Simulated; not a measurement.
# CaCo2As2 (I4/mmm): electronic structure

What is the electronic structure of CaCo2As2 (I4/mmm) at the cell found before?

Computed with an electronic-structure code (DFT r²SCAN, scalar-relativistic, plane waves, PAW, unless a step's input says otherwise).

**Experimental background.**

From “Crystallographic, Electronic, Thermal and Magnetic Properties of Single-Crystal SrCo2As2”, 2013, arxiv:1306.5222, for a bulk crystal of CaCo2As2: lattice constant a 3.9831 ± 0.0002 Å; lattice constant c 10.2732 ± 0.0006 Å.

How close the calculation comes is told below.

### Step 1. Starting point

The structure is tetragonal, space group I4/mmm (No. 139). Conventional cell: a = 3.996 Å, b = 3.996 Å, c = 10.137 Å, α = 90.00°, β = 90.00°, γ = 90.00°. Around Ca (site symmetry 4/mmm) lie 8 As at 3.14 Å and 8 Co at 3.23 Å. Co (site symmetry -4m2) is surrounded by 4 As at 2.31 Å. As (site symmetry 4mm) is surrounded by 4 Co at 2.31 Å and 1 As at 2.76 Å and 4 Ca at 3.14 Å.

As a file:

```cif
data_structure
_symmetry_space_group_name_H-M 'P 1'
_symmetry_Int_Tables_number 1
_cell_length_a 3.9965
_cell_length_b 3.9965
_cell_length_c 10.1366
_cell_angle_alpha 90.000
_cell_angle_beta 90.000
_cell_angle_gamma 90.000
_cell_volume 161.90
loop_
_atom_site_label
_atom_site_type_symbol
_atom_site_fract_x
_atom_site_fract_y
_atom_site_fract_z
_atom_site_occupancy
Ca1 Ca 0.00000 0.00000 0.00000 1
Co1 Co 0.00000 0.50000 0.25000 1
Co2 Co 0.50000 0.00000 0.25000 1
As1 As 0.00000 0.00000 0.36386 1
As2 As 0.00000 0.00000 0.63614 1
Ca2 Ca 0.50000 0.50000 0.50000 1
Co3 Co 0.50000 0.00000 0.75000 1
Co4 Co 0.00000 0.50000 0.75000 1
As3 As 0.50000 0.50000 0.86386 1
As4 As 0.50000 0.50000 0.13614 1
```

The moments start at Co 0.86, -0.86 μB.

### Step 2. The electronic structure

Input file input.yaml:

```yaml
crystal:
  lattice:
    - [3.9964867696, 0.0, 0.0]
    - [0.0, 3.9964867696, 0.0]
    - [0.0, 0.0, 10.1366319531]
  atoms:
    - { symbol: Ca, position: [0.0, 0.0, -4.759e-07] }
    - { symbol: Co, position: [0.0, 0.5, 0.25], spin: 0.86 }
    - { symbol: Co, position: [0.5, 0.0, 0.25], spin: 0.86 }
    - { symbol: As, position: [0.0, 0.0, 0.3638553269] }
    - { symbol: As, position: [0.0, 0.0, 0.6361447011] }
    - { symbol: Ca, position: [0.5, 0.5, 0.5000004759] }
    - { symbol: Co, position: [0.5, 1.0, 0.75], spin: -0.86 }
    - { symbol: Co, position: [1.0, 0.5, 0.75], spin: -0.86 }
    - { symbol: As, position: [0.5, 0.5, 0.8638552989] }
    - { symbol: As, position: [0.5, 0.5, 1.1361446731] }
basis:
  ecutwfc: 500
  ecutrho_ratio: 4
kpoints:
  mp_grid: { grid: [10, 10, 4] }
  band_path:
    path:
      - [[0.0, 0.0, 0.0], [0.5, 0.5, 0.0], [0.5, 0.5, 0.5], [0.5, 0.0, 0.5], [0.0, 0.0, 0.0], [0.0, 0.0, 1.0], [0.42227882, 0.0, 1.0]]
      - [[0.57772118, 0.0, 0.0], [0.0, 0.0, 0.0]]
      - [[0.5, 0.5, 0.0], [0.57772118, 0.42227882, 0.0]]
      - [[0.42227882, 0.42227882, 1.0], [0.0, 0.0, 1.0]]
    npoints: 10
hamiltonian:
  xc: r2scan
scf:
  occupations: { method: gaussian, width: 0.05 }
  n_extra_bands: 42
output:
  forces: true
  stress: true
  eigenvalues: true
  populations: true
  dos: { projected: true, de: 0.02, nscf_kmesh: { grid: [15, 15, 6] } }
  bader: false
magnetization:
  spin_polarized: true
checkpoint:
  read: start.run
  write: ck
  compress: false
  write_wavefunctions: false
  write_every: 100000
```

It reads its starting density from start.run, saved by an earlier run on this cell.

Command:

```sh
> dft run input.yaml --threads 4 --pin off --max-ram 10240MiB --backend cpu --events-out ev --progress --plain --runs-dir out
```

Output:

```text
Warning: checkpoint.read: spin seed differs: saved 236925921460…, current 8a05b56a9508…; the loaded state replaces the seed-built initial guess (but the starting_ns of a DFT+U solve that opens without the state's occupation matrices), so the run may converge into the producing seed's basin, or, where the symmetry group that follows from this deck's starting moments and starting_ns does not hold the saved magnetisation, lose that magnetisation at its first build. Where atoms have moved since the state was saved, this difference can also decide whether moments are moved with them. A self-consistent run of this deck without the state starts from its starting moments and, under a DFT+U term, its starting_ns
Warning: RAYON_NUM_THREADS=4 ignored (pool sized by the plan → 4); use --threads N
scf.n_extra_bands = 42 over 74 filled bands (N_el = 148.0): the run solves 116 bands
Engine: dft, x86_64-unknown-linux-gnu
Pseudopotentials: kind: paw
Pseudopotential: Ca, paw, valence charge 10, recommended cutoff 500 eV (meta_gga), Ca.paw
Pseudopotential: Co, paw, valence charge 17, recommended cutoff 500 eV (meta_gga), Co.paw
Pseudopotential: As, paw, valence charge 15, recommended cutoff 500 eV (meta_gga), As.paw
Functional definition: r2SCAN
  parameter k0 = 0.174
  parameter k1 = 0.065
  parameter a1 = 4.9479
  exchange = r2scan_x(k0 = k0, k1 = k1, a1 = a1)
  correlation = r2scan_c
Crystal: 10 atoms, lattice volume = 161.901 Å³
Basis set: ecut = 500 eV, 4157 PW (Γ), exchange–correlation on 120×120×300 points (64 copies of the dense FFT grid, shifted against one another)
Bands: 116, of which v1, the nominal top of the filled ones, is band 74 counted from 1 (73 counted from 0)
Symmetry: 16 space group operations
Space group: P4/nmm (ITA 129), of the structure as read, at distance tolerance 5.5e-5 Å
Magnetic group: BNS 129.422 (UNI 1082), of the structure as read, at distance tolerance 5.5e-5 Å
k-points: 63 of 400
Non-local potential: Ca, projectors of the file, l = 0: 3, l = 1: 2, l = 2: 2
Non-local potential: Co, projectors of the file, l = 0: 3, l = 1: 2, l = 2: 3, l = 3: 1
Non-local potential: As, projectors of the file, l = 0: 2, l = 1: 2, l = 2: 3, l = 3: 1
PAW form: soft (Blöchl's): semilocal exchange-correlation on the pseudo side does not see the compensation charge
PAW frozen core: Ca, regenerated for the run's functional (the file was generated under x = pbe(κ = 0.804, μ = 0.2195149727645171), c = pbe(β = 0.06672455060314922))
PAW frozen core: Co, regenerated for the run's functional (the file was generated under x = pbe(κ = 0.804, μ = 0.2195149727645171), c = pbe(β = 0.06672455060314922))
PAW frozen core: As, regenerated for the run's functional (the file was generated under x = pbe(κ = 0.804, μ = 0.2195149727645171), c = pbe(β = 0.06672455060314922))
PAW one-centre angular grid: Ca, 302 points (default); XC on 160 Gauss nodes
PAW one-centre angular grid: Co, 590 points (default); XC on 160 Gauss nodes
PAW one-centre angular grid: As, 590 points (default); XC on 160 Gauss nodes
Initial density: read from a saved state, or passed on in memory by an earlier SCF of this step, an earlier step, the calling program or the single point that the run made first
Stability of the state it starts from, as read at its close in the collinear treatment: not read, because the mixer in use, unlike msr1, does not test its closes by its own steps (another_mixer); its run was given moments
Starting moments: Σ|m| = 3.44 μB on 4 of 10 sites; this step starts from the density that it was given
Initial wavefunctions: pseudopotential atomic-orbital guess
Functional: x = r2scan, c = r2scan; τ floored in thin density (d = 2e-4 eV/Å³)
the translation (0.5, 0.5, 0.5) carries every atom to within crystal.symmetry.tolerance of an atom of its element with the starting moment reversed, but both spin channels are solved: the run starts from a saved state that isn't shown to keep it, or this solve from the single point that its walk made first
iter 1 solved again at ethr=1.89e-6 eV; its pass at ethr=3.10e-3 eV (dr2=2.80e-3 eV) is discarded
SCF iter   1: F=—  HF=-43633.836006 eV  |F-HF|=—  |Δ(HF+E_count)|=         —  Δρ=2.18e-6 (↑2.18e-6 ↓2.06e-6)  dr2=7.21e-9  dr2_τ=1.27e-9  dr2_m=1.11e-9  M=-0.000 μB ∫|m|=3.561 μB  β_m=1.20  ethr=1.89e-6  ⟨swp⟩=5.8  Hψ=98912  notcnv=0  defer=5
eigensolver tolerance schedule: the retry pair's looser diagonalisation over-reported the residual by 388738.21 of it (diagonalisation noise at an unbounded share of the residual, at the tolerance the schedule requests for it); recorded, not acted on — ethr = c·dr2/N_el stays at c = 1.0e-1
preconditioner: auto → Kerker (q_TF=auto, 2.688 Å⁻¹)  [metal: Δε(μ)=0.014 eV  Ē_g=14.932 eV  σ=0.050 eV  W_gap=0.16  n_scr=56 (ndim 8)  ℏωp=24.8 eV  f_vac=0.000  D(μ)=5.57/eV (n_scr^D=48)]
spin=Collinear: Kerker preconditioning applied to the charge; magnetization (m = ρ↑ − ρ↓) channel mixes plain (no charge-response kernel on spin).
SCF iter   2: F=—  HF=-43633.835811 eV  |F-HF|=—  |Δ(HF+E_count)|=   1.95e-4  Δρ=1.31e-6 (↑1.31e-6 ↓1.07e-6)  dr2=1.13e-9  dr2_τ=1.17e-9  dr2_m=1.25e-9  M=-0.000 μB ∫|m|=3.561 μB  β_m=1.20  ethr=4.87e-12  ⟨swp⟩=9.7  Hψ=77870  notcnv=0  κ⁻¹=1.0e0(r=1)
SCF iter   3: F=-43633.835811 eV  HF=-43633.835811 eV  |F-HF|=5.82e-11  |Δ(HF+E_count)|=  9.90e-10  Δρ=5.97e-7 (↑5.81e-7 ↓5.97e-7)  dr2=4.58e-10  dr2_τ=1.75e-10  dr2_m=1.27e-10  M=-0.000 μB ∫|m|=3.561 μB  ethr=1.00e-12  ⟨swp⟩=1.0  Hψ=31446  notcnv=0
SCF 1 converged in 3 iterations: F = -43633.835811 eV  dr2 = 4.58e-10
this state was not tested for a lower state beside it, because the mixer in use, unlike msr1, does not test its closes by its own steps (another_mixer; see scf.mixing.algorithm and scf.lower_state_search)
NSCF: frozen V_eff on 94 k-points
the translation (0.5, 0.5, 0.5) carries every atom to within crystal.symmetry.tolerance of an atom of its element with the starting moment reversed, but both spin channels are solved: the SCF whose density it solves on was not solved under it
NSCF: frozen V_eff on 144 k-points
the translation (0.5, 0.5, 0.5) carries every atom to within crystal.symmetry.tolerance of an atom of its element with the starting moment reversed, but both spin channels are solved: the SCF whose density it solves on was not solved under it
SCF converged after 3 iterations
Magnetization: -0.0000 μB (74.0000 up, 74.0000 down)
Absolute magnetization: 3.5612 μB (∫|ρ↑−ρ↓|, with the PAW one-centre terms)
Spin contamination: 1.4137 ħ² per cell (⟨S²⟩ above its minimum at these occupations)
Per-site moments (μB) at R_I (Å): [(-6.765289410778971e-8, 1.2972763926369966), (0.784825556986427, 0.9518785384460756), (0.784825556986427, 0.9518785384460756), (0.008771518625761861, 0.9518785384460756), (-0.008771829941039193, 0.951878479890929), (-6.765289439656918e-8, 1.2972763926369966), (-0.7848296751088543, 0.951878479890929), (-0.7848296751088546, 0.951878479890929), (-0.008771829941039267, 0.9518784798909291), (0.008771518625762028, 0.9518785384460756)]
Free energy (F): -43633.835811 eV
Harris-Foulkes:  -43633.835811 eV  (|F-HF|=5.82e-11)
Internal energy: -43633.828854 eV  (E = F + TS)
E sigma→0 (E₀):  -43633.832332 eV
Entropy (-TS):   -0.006957 eV (-0.696 meV/atom)
Fermi energy:    13.831381 eV
--- Per-component energies (eV) ---
  E_band       = -2341.866015
  E_kinetic    = 2803.049620
  E_local      = -23419.471616  (includes V_loc(G=0)·N_el)
  E_nonlocal   = -698.869948
  E_hartree    = 10919.306206
  E_xc         = -1204.663690
  E_vxc        = -1651.513921  (∫ρ·V_xc dr)
  E_paw        = -15237.161202  (= ΣΔE_a)
  E_vpaw       = -1314.159322  (= ΣTr[D̂ρ^β])
  E_aug_tail   = 0.000115  (compensation charges beyond the density's cutoff)
  E_vtau       = 100.485128  (kinetic-family band-sum trace: ∫τ·v_τ [+ j·A + Jᵃ·Aᵃ] dr)
  E_ewald      = -16788.566552
  E_core_change = -7.451786  (= ΣΔE_core)
  E_smearing   = -0.006957  (= −TS)
  E_closure    = -0.000000  (closes the sum)
  Σ components = -43633.835811   (vs F -43633.835811, Δ=0.00e0)
--- Forces (eV/Å), atoms counted from 1 ---
  atom   1  Ca     0.00000000     0.00000000     0.00002105
  atom   2  Co    -0.00000000     0.00000000     0.00000000
  atom   3  Co     0.00000000     0.00000000    -0.00000000
  atom   4  As     0.00000000     0.00000000    -0.00176796
  atom   5  As    -0.00000000     0.00000000     0.00176554
  atom   6  Ca    -0.00000000     0.00000000    -0.00002105
  atom   7  Co    -0.00000000     0.00000000     0.00000000
  atom   8  Co     0.00000000     0.00000000    -0.00000000
  atom   9  As     0.00000000     0.00000000    -0.00176554
  atom  10  As    -0.00000000     0.00000000     0.00176796
  max |Σ_I F_I| component: 5.55e-17 eV/Å
--- Stress (GPa, compression-positive) ---
       -0.011581       0.000000       0.000000
        0.000000      -0.011581      -0.000000
        0.000000      -0.000000      -0.009700
  P = ⅓ Tr σ = -0.0110 GPa (-0.110 kbar)
--- Band table (eV; the first three rows and the last of 126) ---
  k-point 0 ↑: bands = ["-85.0156", "-85.0087", "-83.7761", "-83.7687", "-47.0467", "-47.0467", "-47.0040", "-47.0040", "-46.6058", "-46.5966", "-45.6869", "-45.6869", "-45.6789", "-45.6689", "-45.6405", "-45.6405", "-28.9225", "-28.9223", "-22.9434", "-22.9424", "-22.9188", "-22.9188", "-22.9165", "-22.9165", "-22.9046", "-22.9046", "-22.9023", "-22.9023", "-22.9000", "-22.8989", "-22.8549", "-22.8524", "-22.8497", "-22.8472", "-22.8382", "-22.8365", "-22.8353", "-22.8334", "-9.0882", "-9.0882", "-9.0881", "-9.0881", "-9.0699", "-9.0576", "-0.3095", "0.7615", "0.9779", "2.7075", "7.1628", "8.1359", "9.6097", "9.6097", "9.9693", "9.9693", "10.0234", "10.0234", "10.1606", "10.1642", "10.3809", "10.3809", "10.5155", "11.8096", "11.8652", "12.4645", "12.5488", "12.6741", "12.7411", "12.7411", "12.7777", "12.9533", "13.3796", "13.3796", "14.0691", "14.7121", "14.8189", "14.9012", "15.3448", "15.3448", "15.4630", "16.5859", "16.5859", "16.6285", "17.1809", "17.7196", "17.8605", "17.9591", "18.2170", "18.4663", "18.6731", "18.6731", "18.6976", "19.2512", "19.2512", "19.9006", "20.0539", "20.0539", "20.1467", "20.4475", "20.5324", "22.7222", "23.1288", "23.1288", "24.2376", "24.2376", "25.1534", "25.6728", "26.1129", "26.8568", "27.0832", "27.2818", "27.2818", "27.5050", "27.5050", "27.8691", "27.8803", "27.9404"]
  k-point 1 ↑: bands = ["-85.0156", "-85.0087", "-83.7761", "-83.7687", "-47.0467", "-47.0467", "-47.0040", "-47.0040", "-46.6058", "-46.5966", "-45.6869", "-45.6869", "-45.6789", "-45.6689", "-45.6404", "-45.6404", "-28.9225", "-28.9223", "-22.9433", "-22.9426", "-22.9185", "-22.9185", "-22.9169", "-22.9169", "-22.9042", "-22.9042", "-22.9025", "-22.9025", "-22.8998", "-22.8991", "-22.8549", "-22.8525", "-22.8496", "-22.8472", "-22.8381", "-22.8368", "-22.8350", "-22.8335", "-9.0882", "-9.0882", "-9.0881", "-9.0881", "-9.0681", "-9.0594", "-0.2303", "0.3713", "1.4460", "2.5072", "7.3597", "8.0500", "9.6112", "9.6112", "9.9113", "9.9113", "10.1160", "10.1160", "10.1576", "10.1642", "10.3419", "10.3419", "10.4175", "11.8308", "11.8652", "12.4645", "12.5471", "12.6543", "12.7212", "12.7412", "12.7412", "12.9539", "13.3767", "13.3767", "13.5494", "14.8189", "14.8320", "15.3966", "15.4655", "15.4655", "15.8571", "16.3856", "16.3856", "16.7161", "16.9512", "17.8737", "17.9457", "18.0627", "18.3215", "18.4820", "18.7164", "18.7164", "18.7227", "19.1379", "19.1379", "19.3166", "19.4245", "20.0755", "20.4921", "20.4921", "21.2016", "22.5380", "22.5769", "22.5769", "24.4803", "24.4803", "25.5024", "26.1469", "26.2852", "26.2852", "26.5454", "26.6403", "27.2125", "27.3602", "27.9735", "28.0785", "28.2884", "28.2884"]
  k-point 2 ↑: bands = ["-85.0156", "-85.0087", "-83.7761", "-83.7687", "-47.0467", "-47.0467", "-47.0040", "-47.0040", "-46.6058", "-46.5966", "-45.6869", "-45.6869", "-45.6789", "-45.6689", "-45.6404", "-45.6404", "-28.9224", "-28.9224", "-22.9429", "-22.9429", "-22.9180", "-22.9180", "-22.9176", "-22.9176", "-22.9036", "-22.9036", "-22.9031", "-22.9031", "-22.8995", "-22.8994", "-22.8548", "-22.8525", "-22.8496", "-22.8472", "-22.8379", "-22.8371", "-22.8347", "-22.8337", "-9.0881", "-9.0881", "-9.0881", "-9.0881", "-9.0639", "-9.0636", "-0.0140", "0.0196", "2.0014", "2.0460", "7.7533", "7.7675", "9.6129", "9.6129", "9.8829", "9.8829", "10.1642", "10.1782", "10.2313", "10.2313", "10.2505", "10.2505", "10.2903", "11.8541", "11.8651", "12.4645", "12.5439", "12.6283", "12.6669", "12.7413", "12.7413", "12.9543", "13.3045", "13.3738", "13.3738", "14.8189", "14.9949", "15.2850", "15.6627", "15.6627", "16.1155", "16.1155", "16.5583", "16.7370", "17.5805", "17.6320", "17.8966", "17.9226", "18.5124", "18.5368", "18.5631", "18.8196", "18.8984", "18.8984", "18.8999", "18.8999", "19.3016", "19.3464", "21.4693", "21.4693", "21.4956", "21.4956", "21.9981", "22.0026", "25.2092", "25.2092", "25.2339", "25.2339", "26.1973", "26.2513", "26.3214", "26.4986", "27.6668", "27.7604", "28.2123", "28.2736", "28.6544", "28.7601"]
  k-point 62 ↓: bands = ["-85.0121", "-85.0121", "-83.7724", "-83.7724", "-47.0521", "-47.0521", "-47.0000", "-47.0000", "-46.6009", "-46.6009", "-45.6931", "-45.6931", "-45.6735", "-45.6735", "-45.6359", "-45.6359", "-28.9146", "-28.9146", "-22.9425", "-22.9425", "-22.9203", "-22.9203", "-22.9197", "-22.9197", "-22.9055", "-22.9055", "-22.9047", "-22.9047", "-22.8989", "-22.8989", "-22.8511", "-22.8511", "-22.8459", "-22.8459", "-22.8369", "-22.8369", "-22.8354", "-22.8354", "-9.1535", "-9.1535", "-9.1534", "-9.1534", "-9.0368", "-9.0368", "1.2075", "1.2075", "2.5975", "2.5975", "7.3852", "7.3852", "7.5055", "7.5055", "9.2122", "9.2122", "9.9100", "9.9100", "9.9646", "9.9646", "10.9358", "10.9358", "11.2404", "11.2404", "11.6713", "11.6713", "12.2323", "12.2323", "12.3459", "12.3459", "12.5047", "12.5047", "12.6395", "12.6395", "12.9777", "12.9777", "13.1183", "13.1183", "14.1774", "14.1774", "14.8128", "14.8128", "18.8403", "18.8403", "18.9608", "18.9608", "18.9638", "18.9638", "19.0330", "19.0330", "19.0725", "19.0725", "19.1323", "19.1323", "20.3631", "20.3631", "20.6091", "20.6091", "20.6513", "20.6513", "25.4216", "25.4216", "25.4731", "25.4731", "26.4705", "26.4705", "27.3173", "27.3173", "27.4677", "27.4677", "27.7356", "27.7356", "27.7698", "27.7698", "28.5298", "28.5298", "29.6825", "29.6825"]
--- Löwdin populations: 10 sites ---
  site symbol       q [e]    m [muB]
     0     Ca      8.4142     0.0000
     1     Co     16.6596     0.7583
     2     Co     16.6596     0.7583
     3     As     15.6675     0.0517
     4     As     15.6675    -0.0517
     5     Ca      8.4142     0.0000
     6     Co     16.6596    -0.7583
     7     Co     16.6596    -0.7583
     8     As     15.6675    -0.0517
     9     As     15.6675     0.0517
  spilling = 0.012588 (of n_electrons = 148.000000)
```

Run time: 3.3 min. Hardware: 4 threads of Intel Xeon at 2.70GHz, shared host; peak memory 3.2 GiB.

Read off: volume 16.190 Å³/atom, pressure -0.01 GPa, metallic, moments in the atoms' spheres Co 0.78, -0.78 μB.

Levels next to the Fermi level at the named points, in eV from the Fermi level:

| point | filled | empty |
| --- | --- | --- |
| Γ ↑ | -0.88 -0.45 -0.45 | 0.24 0.88 0.99 |
| X ↑ | -0.87 -0.71 -0.71 | 0.39 0.39 0.97 |
| P ↑ | -0.85 -0.71 -0.71 | 0.35 0.35 0.98 |
| N ↑ | -1.21 -0.89 -0.89 | 0.27 0.27 0.92 |
| M ↑ | -0.88 -0.45 -0.45 | 0.24 0.88 0.99 |
| S ↑ | -0.71 -0.25 -0.09 | 0.10 0.15 0.48 |
| S0 ↑ | -0.71 -0.25 -0.09 | 0.10 0.15 0.48 |
| R ↑ | -0.75 -0.72 -0.52 | 0.42 0.82 0.97 |
| G ↑ | -0.75 -0.72 -0.52 | 0.42 0.82 0.97 |
| Γ ↓ | -0.88 -0.45 -0.45 | 0.24 0.88 0.99 |
| X ↓ | -0.87 -0.71 -0.71 | 0.39 0.39 0.97 |
| P ↓ | -0.85 -0.71 -0.71 | 0.35 0.35 0.98 |
| N ↓ | -1.21 -0.89 -0.89 | 0.27 0.27 0.92 |
| M ↓ | -0.88 -0.45 -0.45 | 0.24 0.88 0.99 |
| S ↓ | -0.71 -0.25 -0.09 | 0.10 0.15 0.48 |
| S0 ↓ | -0.71 -0.25 -0.09 | 0.10 0.15 0.48 |
| R ↓ | -0.75 -0.72 -0.52 | 0.42 0.82 0.97 |
| G ↓ | -0.75 -0.72 -0.52 | 0.42 0.82 0.97 |

Bands that cross the Fermi level on the path (counted from 0), with the number of crossings: 72 ↑: 9, 73 ↑: 5, 74 ↑: 3, 75 ↑: 3, 72 ↓: 9, 73 ↓: 5, 74 ↓: 3, 75 ↓: 3.

States per cell in windows of 1 eV (zero at the Fermi level), total and by projection:

| from | to | up | down | Co 3d | As 4p |
| --- | --- | --- | --- | --- | --- |
| -7 | -6 | 1.57 | 1.57 | 0.35 | 2.12 |
| -6 | -5 | 1.97 | 1.97 | 0.69 | 2.52 |
| -5 | -4 | 3.64 | 3.64 | 2.24 | 4.53 |
| -4 | -3 | 3.96 | 3.96 | 3.69 | 3.80 |
| -3 | -2 | 3.02 | 3.02 | 4.84 | 0.74 |
| -2 | -1 | 7.33 | 7.33 | 13.25 | 0.49 |
| -1 | 0 | 4.39 | 4.39 | 6.85 | 1.07 |
| 0 | 1 | 2.30 | 2.30 | 2.34 | 1.38 |
| 1 | 2 | 2.74 | 2.74 | 2.83 | 1.62 |
| 2 | 3 | 1.31 | 1.31 | 0.63 | 0.93 |
| 3 | 4 | 2.90 | 2.90 | 0.53 | 0.59 |
| 4 | 5 | 5.43 | 5.43 | 0.48 | 0.84 |
| 5 | 6 | 3.62 | 3.62 | 0.23 | 0.49 |

The projection uses the shells of the potentials' files: it has no valence p orbitals on Ca, Co, nor d on Ca, so such weight is missing from the shares.

Spin moments on the atoms, as numbers (put along z; the direction is arbitrary without spin–orbit coupling):

| atom | x (μB) | y (μB) | z (μB) |
| --- | --- | --- | --- |
| Co2 | 0.00 | 0.00 | 0.78 |
| Co3 | 0.00 | 0.00 | 0.78 |
| Co7 | 0.00 | 0.00 | -0.78 |
| Co8 | 0.00 | 0.00 | -0.78 |

### Step 3. Results

| quantity | value |
| --- | --- |
| pressure | -0.01 GPa |
| gap | none (metal) |
| states at the Fermi level | 5.0 per eV per cell |
| spin moments in spheres | Co 0.78, -0.78 μB |

**Reading.** Only this one magnetic order is considered here. It comes out metallic; the largest share of the states at the Fermi level is Co 3d (65 % of the projected weight, then As 4p with 29 %). Against the measured lattice constant a of CaCo2As2, 3.9831 Å (quoted in “Crystallographic, Electronic, Thermal and Magnetic Properties of Single-Crystal SrCo2As2”, 2013, arxiv:1306.5222), the calculated 3.996 Å is off by +0.3 %. The calculation is for 0 K without zero-point motion. A measured lattice constant c of CaCo2As2 is 10.2732 Å (quoted in “Crystallographic, Electronic, Thermal and Magnetic Properties of Single-Crystal SrCo2As2”, 2013, arxiv:1306.5222); the calculated 10.137 Å misses it by -1.3 %. 2 values of this kind are on record (10.27 to 10.2732 Å); this one was drawn at random, those with a stated uncertainty first.
